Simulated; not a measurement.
**LaS: response to a displaced atom**

Aim: deform LaS (atom 2 (S) moved by (0.000, 0.000, 0.200) Å) and compute stress, forces and field gradients with LAPW, PAW and all-electron datasets made for the crystal.

The COD entry's cell or inner coordinates are ideal or old and differ from later refinements, so a difference from it is no clean test against experiment.

Method: DFT PBE, scalar-relativistic.

## 1. The system as given

The structure is cubic, space group Fm-3m (No. 225). The conventional cell has a = 5.842 Å, b = 5.842 Å, c = 5.842 Å, α = 90.00°, β = 90.00°, γ = 90.00°. La (site symmetry m-3m) has 6 S at 2.92 Å as nearest neighbours. S (site symmetry m-3m) has 6 La at 2.92 Å as nearest neighbours.

Coordinates:

```cif
data_structure
_symmetry_space_group_name_H-M 'Fm-3m'
_symmetry_Int_Tables_number 225
_cell_length_a 5.8420
_cell_length_b 5.8420
_cell_length_c 5.8420
_cell_angle_alpha 90.000
_cell_angle_beta 90.000
_cell_angle_gamma 90.000
_cell_volume 199.38
loop_
_atom_site_label
_atom_site_type_symbol
_atom_site_symmetry_multiplicity
_atom_site_Wyckoff_symbol
_atom_site_fract_x
_atom_site_fract_y
_atom_site_fract_z
_atom_site_occupancy
La1 La 4 a 0.00000 0.00000 0.00000 1
S1 S 4 b 0.50000 0.00000 0.00000 1
```

The file gives the conventional cell by its symmetry; the runs use the cell typed in the input.

Atoms are numbered in the order of the input: La1, S2.

## 2. After the deformation

Space group Fm-3m before, I4mm after.

## 3. All-electron LAPW

The input, input.yaml:

```yaml
crystal:
  lattice:
    - [0.0, 2.921, 2.921]
    - [2.921, 0.0, 2.921]
    - [2.921, 2.921, 0.0]
  atoms:
    - { symbol: La, position: [0.0, 0.0, 0.0] }
    - { symbol: S, position: [0.5342348511, 0.5342348511, 0.4657651489] }
kpoints:
  mp_grid: { grid: [9, 9, 9] }
scf:
  occupations: { method: fermi_dirac, width: 0.03 }
hamiltonian:
  xc: pbe
  pseudopotentials: { kind: all_electron, lapw: { basis_error: 0.0005 } }
output:
  forces: true
  stress: true
  eigenvalues: true
```

The program printed:

```text
LAPW: plane waves up to 7.390 Å⁻¹, error target 5.0e-4 eV per atom; small_component_spin mean_spin; S in spheres of 1.251 Å, 14 of its electrons in bands, Dirac shells []; La in spheres of 1.470 Å, 29 of its electrons in bands, Dirac shells []
Engine: dft
Pseudopotentials: kind: all_electron
Pseudopotential: La, LAPW, valence charge 29, Koelling and Harmon's equation, gaussian nucleus
Pseudopotential: S, LAPW, valence charge 14, Koelling and Harmon's equation, gaussian nucleus
Functional definition: PBE
  parameter kappa = 0.804
  parameter beta = 0.06672455060314922
  exchange = pbe_x(kappa = kappa, mu = beta*pi^2/3)
  correlation = pbe_c(beta = beta)
Crystal: 2 atoms, lattice volume = 49.845 Å³
Basis set: ecut = 208.07081328451196 eV, 331 PW (Γ), exchange–correlation at level 2
Bands: 26, of which v1, the nominal top of the filled ones, is band 22 counted from 1 (21 counted from 0)
Symmetry: 8 space group operations
Space group: I4mm (ITA 107), of the structure as read, at distance tolerance 3.7e-5 Å
k-points: 75 of 729 (time reversal used)
Non-local potential: La, projectors of the file, none
Non-local potential: S, projectors of the file, none
Initial density: superposition of atomic densities (chi_scale 0.1, normalization cell, long waves kept (reshape's long-wave potential 0.00 eV rms))
Initial wavefunctions: plane waves of lowest kinetic energy (no species holds an atomic orbital)
Functional: x = pbe(κ = 0.804, μ = 0.2195149727645171), c = pbe(β = 0.06672455060314922)
iter 1 solved again at ethr=1.43e-3 eV; its pass at ethr=1.00e-1 eV (dr2=6.16e-1 eV) is discarded
SCF iter   1: F=—  HF=-241975.265391 eV  |F-HF|=—  |Δ(HF+E_count)|=         —  Δρ=2.44e-2  dr2=6.16e-1  ethr=1.43e-3  ⟨swp⟩=2.0  Hψ=12986  notcnv=0
preconditioner: auto → Kerker (q_TF=auto, 2.662 Å⁻¹)  [metal: Δε(μ)=0.024 eV  Ē_g=11.866 eV  σ=0.030 eV  W_gap=0.20  n_scr=14 (ndim 8)  ℏωp=20.4 eV  f_vac=0.000  D(μ)=1.37/eV (n_scr^D=14)]
SCF iter   2: F=—  HF=-241975.124843 eV  |F-HF|=—  |Δ(HF+E_count)|=   1.41e-1  Δρ=1.50e-2  dr2=2.41e-1  ethr=1.43e-3  ⟨swp⟩=2.0  Hψ=6451  notcnv=0
SCF iter   3: F=—  HF=-241975.090069 eV  |F-HF|=—  |Δ(HF+E_count)|=   3.48e-2  Δρ=7.17e-3  dr2=5.57e-2  ethr=5.60e-4  ⟨swp⟩=2.0  Hψ=6411  notcnv=0
iter 4 solved again at ethr=1.04e-6 eV; its pass at ethr=1.30e-4 eV (dr2=4.45e-4 eV) is discarded
SCF iter   4: F=—  HF=-241975.088361 eV  |F-HF|=—  |Δ(HF+E_count)|=         —  Δρ=1.21e-3  dr2=4.54e-4  ethr=1.04e-6  ⟨swp⟩=2.9  Hψ=10624  notcnv=0
the basis was enlarged: its passes take 338.6 KiB over the memory plan, 1 of 1 planned eigensolver slots
SCF iter   5: F=—  HF=-241975.087681 eV  |F-HF|=—  |Δ(HF+E_count)|=   6.80e-4  Δρ=5.94e-4  dr2=2.03e-4  ethr=1.04e-6  ⟨swp⟩=3.0  Hψ=6615  notcnv=0
SCF iter   6: F=—  HF=-241975.087703 eV  |F-HF|=—  |Δ(HF+E_count)|=   2.17e-5  Δρ=2.64e-4  dr2=4.86e-5  ethr=4.71e-7  ⟨swp⟩=3.0  Hψ=6378  notcnv=0
SCF iter   7: F=—  HF=-241975.087722 eV  |F-HF|=—  |Δ(HF+E_count)|=   1.91e-5  Δρ=1.29e-4  dr2=1.26e-5  ethr=1.13e-7  ⟨swp⟩=3.0  Hψ=6233  notcnv=0
SCF iter   8: F=—  HF=-241975.087727 eV  |F-HF|=—  |Δ(HF+E_count)|=   4.97e-6  Δρ=3.74e-5  dr2=1.53e-6  ethr=2.93e-8  ⟨swp⟩=3.0  Hψ=6402  notcnv=0
SCF iter   9: F=—  HF=-241975.087727 eV  |F-HF|=—  |Δ(HF+E_count)|=   5.97e-8  Δρ=1.66e-5  dr2=3.10e-7  ethr=3.55e-9  ⟨swp⟩=2.7  Hψ=6181  notcnv=0
SCF iter  10: F=-241975.087727 eV  HF=-241975.087727 eV  |F-HF|=1.07e-8  |Δ(HF+E_count)|=   1.46e-7  Δρ=9.07e-6  dr2=5.84e-8  ethr=7.20e-10  ⟨swp⟩=2.7  Hψ=6200  notcnv=0
SCF 1 converged in 10 iterations: F = -241975.087727 eV  dr2 = 5.84e-8
SCF converged after 10 iterations
Free energy (F): -241975.087727 eV
Harris-Foulkes:  -241975.087727 eV  (|F-HF|=1.07e-8)
Internal energy: -241975.084466 eV  (E = F + TS)
E sigma→0 (E₀):  -241975.086096 eV
Entropy (-TS):   -0.003261 eV (-1.630 meV/atom)
Fermi energy:    14.399602 eV
--- Per-component energies (eV) ---
  E_band       = -3570.953804
  E_kinetic    = 257744.420744
  E_xc         = -6251.119913
  E_electrostatic = -493468.385297  (all electrons and nuclei)
  E_smearing   = -0.003261  (= −TS)
  E_closure    = 0.000000  (closes the sum)
  E_atoms      = -241961.938862  (free atoms, spherical and without spin; not in F)
  Σ components = -241975.087727   (vs F -241975.087727, Δ=0.00e0)
  Basis errors (estimates in eV, not in F): energy 2.9e-4 per atom: plane waves 2.7e-4 (1.5e-4 summed), levels above the bands 7.6e-23, relativity 2.0e-8, radial functions 2.3e-5, core shells 1.7e-10; eigenvalues (radial functions only) 3.4e-7; not estimated: angular momenta, meshes, grids; target (lapw.basis_error) 5.0e-4; muffin-tin radii S 1.251 Å, La 1.470 Å
--- Forces (eV/Å), atoms counted from 1 ---
  atom   1  La     0.00000000    -0.00000000     1.38196930
  atom   2  S     -0.00000000     0.00000000    -1.38195107
  max |Σ_I F_I| component: 1.82e-5 eV/Å
--- Stress (GPa, compression-positive) ---
        1.813892       0.000000       0.000000
        0.000000       1.813892       0.000000
        0.000000       0.000000       5.345371
  P = ⅓ Tr σ = 2.9911 GPa (29.911 kbar)
--- Band table (eV; the first three rows and the last of 75) ---
  k-point 0: bands = ["-245.1848", "-192.0120", "-178.7768", "-178.7768", "-178.7705", "-136.7835", "-136.7835", "-136.7800", "-82.7814", "-82.7802", "-82.7775", "-82.7775", "-82.7743", "-18.6198", "-2.2102", "-2.1245", "-2.1245", "0.5114", "11.0047", "11.0047", "11.0183", "14.6372", "14.7209", "14.7209", "15.6057", "15.7085"]
  k-point 1: bands = ["-245.1848", "-192.0120", "-178.7768", "-178.7768", "-178.7705", "-136.7835", "-136.7835", "-136.7800", "-82.7814", "-82.7802", "-82.7775", "-82.7775", "-82.7743", "-18.6105", "-2.3834", "-2.1638", "-2.1319", "0.7449", "10.5508", "10.7889", "10.8935", "14.5596", "14.8066", "14.8313", "15.8718", "15.8826"]
  k-point 2: bands = ["-245.1848", "-192.0120", "-178.7768", "-178.7768", "-178.7705", "-136.7835", "-136.7835", "-136.7800", "-82.7814", "-82.7802", "-82.7775", "-82.7775", "-82.7743", "-18.5868", "-2.7989", "-2.1866", "-2.1504", "1.2399", "9.7979", "10.3329", "10.4219", "14.5798", "15.2112", "15.2150", "16.1230", "16.1466"]
  k-point 74: bands = ["-245.1848", "-192.0120", "-178.7768", "-178.7768", "-178.7705", "-136.7835", "-136.7835", "-136.7800", "-82.7814", "-82.7802", "-82.7775", "-82.7775", "-82.7743", "-18.5146", "-2.9556", "-2.4984", "-2.3943", "0.8097", "10.7526", "10.8060", "10.9067", "12.8865", "15.9774", "16.0739", "16.2255", "16.2311"]
```

Run time: 26 s. Hardware: 1 thread, shared host.

Result: pressure 2.99 GPa; no gap; largest force 1.382 eV/Å.

## 4. Frozen-core PAW

input.yaml, as its differences from that of step 3:

```diff
@@ -14,3 +14,3 @@
   xc: pbe
-  pseudopotentials: { kind: all_electron, lapw: { basis_error: 0.0005 } }
+  pseudopotentials: { kind: paw }
 output:
@@ -19 +19,2 @@
   eigenvalues: true
+  efg: { contact_densities: true }
```

The program printed:

```text
La: output.efg is read without spin–orbit coupling, which moves field gradients at and beside such atoms by some per cent and up to a factor of two; PAW files take it under magnetization.noncollinear and magnetization.spin_orbit
[... 1 set-up line as earlier in the session ...]
Pseudopotentials: kind: paw
Pseudopotential: La, paw, valence charge 11, recommended cutoff 420 eV (normal)
Pseudopotential: S, paw, valence charge 6, recommended cutoff 420 eV (normal)
[... 5 set-up lines as earlier in the session ...]
Crystal: 2 atoms, lattice volume = 49.845 Å³
Basis set: ecut = 420 eV, 941 PW (Γ), exchange–correlation on 60×60×60 points (8 copies of the dense FFT grid, shifted against one another)
Bands: 13, of which v1, the nominal top of the filled ones, is band 9 counted from 1 (8 counted from 0)
[... 2 set-up lines as earlier in the session ...]
k-points: 75 of 729 (time reversal used)
Non-local potential: La, projectors of the file, l = 0: 3, l = 1: 2, l = 2: 2, l = 3: 3
Non-local potential: S, projectors of the file, l = 0: 2, l = 1: 2, l = 2: 2
PAW form: soft (Blöchl's): semilocal exchange-correlation on the pseudo side does not see the compensation charge
PAW one-centre angular grid: La, 590 points (default); XC on 64 Gauss nodes
PAW one-centre angular grid: S, 110 points (default); XC on 64 Gauss nodes
Initial density: superposition of atomic densities (neutral atoms: chi_scale 0, normalization atom), corrected by the library's trained network
Initial wavefunctions: pseudopotential atomic-orbital guess
[... 1 set-up line as earlier in the session ...]
SCF iter   1: F=—  HF=-7156.369858 eV  |F-HF|=—  |Δ(HF+E_count)|=         —  Δρ=1.76e-3  dr2=8.63e-4  ethr=1.77e-3  ⟨swp⟩=4.5  Hψ=4930  notcnv=0
preconditioner: auto → Kerker (q_TF=auto, 2.280 Å⁻¹)  [metal: Δε(μ)=0.056 eV  Ē_g=11.758 eV  σ=0.030 eV  W_gap=0.41  n_scr=14 (ndim 8)  ℏωp=20.4 eV  f_vac=0.000  D(μ)=1.12/eV (n_scr^D=8)]
SCF iter   2: F=—  HF=-7156.368885 eV  |F-HF|=—  |Δ(HF+E_count)|=   9.74e-4  Δρ=9.47e-4  dr2=2.44e-4  ethr=5.08e-6  ⟨swp⟩=2.0  Hψ=2545  notcnv=0  defer=4
SCF iter   3: F=—  HF=-7156.369041 eV  |F-HF|=—  |Δ(HF+E_count)|=   1.56e-4  Δρ=2.17e-4  dr2=1.74e-5  ethr=1.44e-6  ⟨swp⟩=3.0  Hψ=1944  notcnv=0  defer=4
SCF iter   4: F=—  HF=-7156.369050 eV  |F-HF|=—  |Δ(HF+E_count)|=   9.28e-6  Δρ=8.43e-5  dr2=3.20e-6  ethr=1.02e-7  ⟨swp⟩=2.6  Hψ=1621  notcnv=0  defer=4
SCF iter   5: F=—  HF=-7156.369051 eV  |F-HF|=—  |Δ(HF+E_count)|=   1.13e-6  Δρ=1.81e-5  dr2=1.28e-7  ethr=1.88e-8  ⟨swp⟩=2.5  Hψ=1538  notcnv=0  defer=4
SCF iter   6: F=-7156.369051 eV  HF=-7156.369051 eV  |F-HF|=6.58e-9  |Δ(HF+E_count)|=   7.44e-8  Δρ=4.91e-6  dr2=1.14e-8  ethr=5.88e-10  ⟨swp⟩=5.2  Hψ=4522  notcnv=0
SCF 1 converged in 6 iterations: F = -7156.369051 eV  dr2 = 1.14e-8
SCF converged after 6 iterations
Free energy (F): -7156.369051 eV
Harris-Foulkes:  -7156.369051 eV  (|F-HF|=6.58e-9)
Internal energy: -7156.365789 eV  (E = F + TS)
E sigma→0 (E₀):  -7156.367420 eV
Entropy (-TS):   -0.003262 eV (-1.631 meV/atom)
Fermi energy:    11.814786 eV
--- Per-component energies (eV) ---
  E_band       = -19.367400
  E_kinetic    = 302.095989
  E_local      = -389.895782  (includes V_loc(G=0)·N_el)
  E_nonlocal   = 124.719698
  E_hartree    = 125.259081
  E_xc         = -238.180578
  E_vxc        = -237.381944  (∫ρ·V_xc dr)
  E_paw        = -6017.579911  (= ΣΔE_a)
  E_vpaw       = -69.424336  (= ΣTr[D̂ρ^β])
  E_aug_tail   = 0.000002  (compensation charges beyond the density's cutoff)
  E_ewald      = -1062.784287
  E_smearing   = -0.003262  (= −TS)
  E_closure    = 0.000000  (closes the sum)
  Σ components = -7156.369051   (vs F -7156.369051, Δ=0.00e0)
--- Forces (eV/Å), atoms counted from 1 ---
  atom   1  La    -0.00000000     0.00000000     1.38166924
  atom   2  S      0.00000000     0.00000000    -1.38165904
  max |Σ_I F_I| component: 1.02e-5 eV/Å
--- Stress (GPa, compression-positive) ---
        1.784038       0.000000       0.000000
        0.000000       1.784038       0.000000
        0.000000      -0.000000       5.314790
  P = ⅓ Tr σ = 2.9610 GPa (29.610 kbar)
--- PAW observables at the nuclei: V_zz in 10²¹ V/m², potentials from the cell's mean, atoms counted from 1 ---
  atom   1  La V_zz =    -1.046744   η = 0.0000   by run symmetry: allowed
            electrostatic potential = -9876.486836 V   contact ρ = 2247058.170012 e/Å³
  atom   2  S  V_zz =    -0.624088   η = 0.0000   by run symmetry: allowed
            electrostatic potential = -1638.418391 V   contact ρ = 19765.618410 e/Å³
--- Band table (eV; the first three rows and the last of 75) ---
  k-point 0: bands = ["-21.2046", "-4.7943", "-4.7089", "-4.7089", "-2.0722", "8.4211", "8.4211", "8.4347", "12.0533", "12.1369", "12.1369", "13.0220", "13.1238"]
  k-point 1: bands = ["-21.1953", "-4.9676", "-4.7482", "-4.7163", "-1.8388", "7.9671", "8.2052", "8.3098", "11.9752", "12.2224", "12.2472", "13.2860", "13.2958"]
  k-point 2: bands = ["-21.1716", "-5.3831", "-4.7709", "-4.7349", "-1.3437", "7.2140", "7.7490", "7.8381", "11.9947", "12.6261", "12.6300", "13.5339", "13.5572"]
  k-point 74: bands = ["-21.0994", "-5.5398", "-5.0829", "-4.9787", "-1.7744", "8.1689", "8.2225", "8.3231", "10.3021", "13.3879", "13.4834", "13.6350", "13.6406"]
```

Wall time 5.6 s (1 thread, shared host).

This run gives: pressure 2.96 GPa; no gap; largest force 1.382 eV/Å; Vzz La1 -1.05 (η = 0.00), S2 -0.62 (η = 0.00) (10²¹ V/m²).

(Part 1 of 2 ends here.)
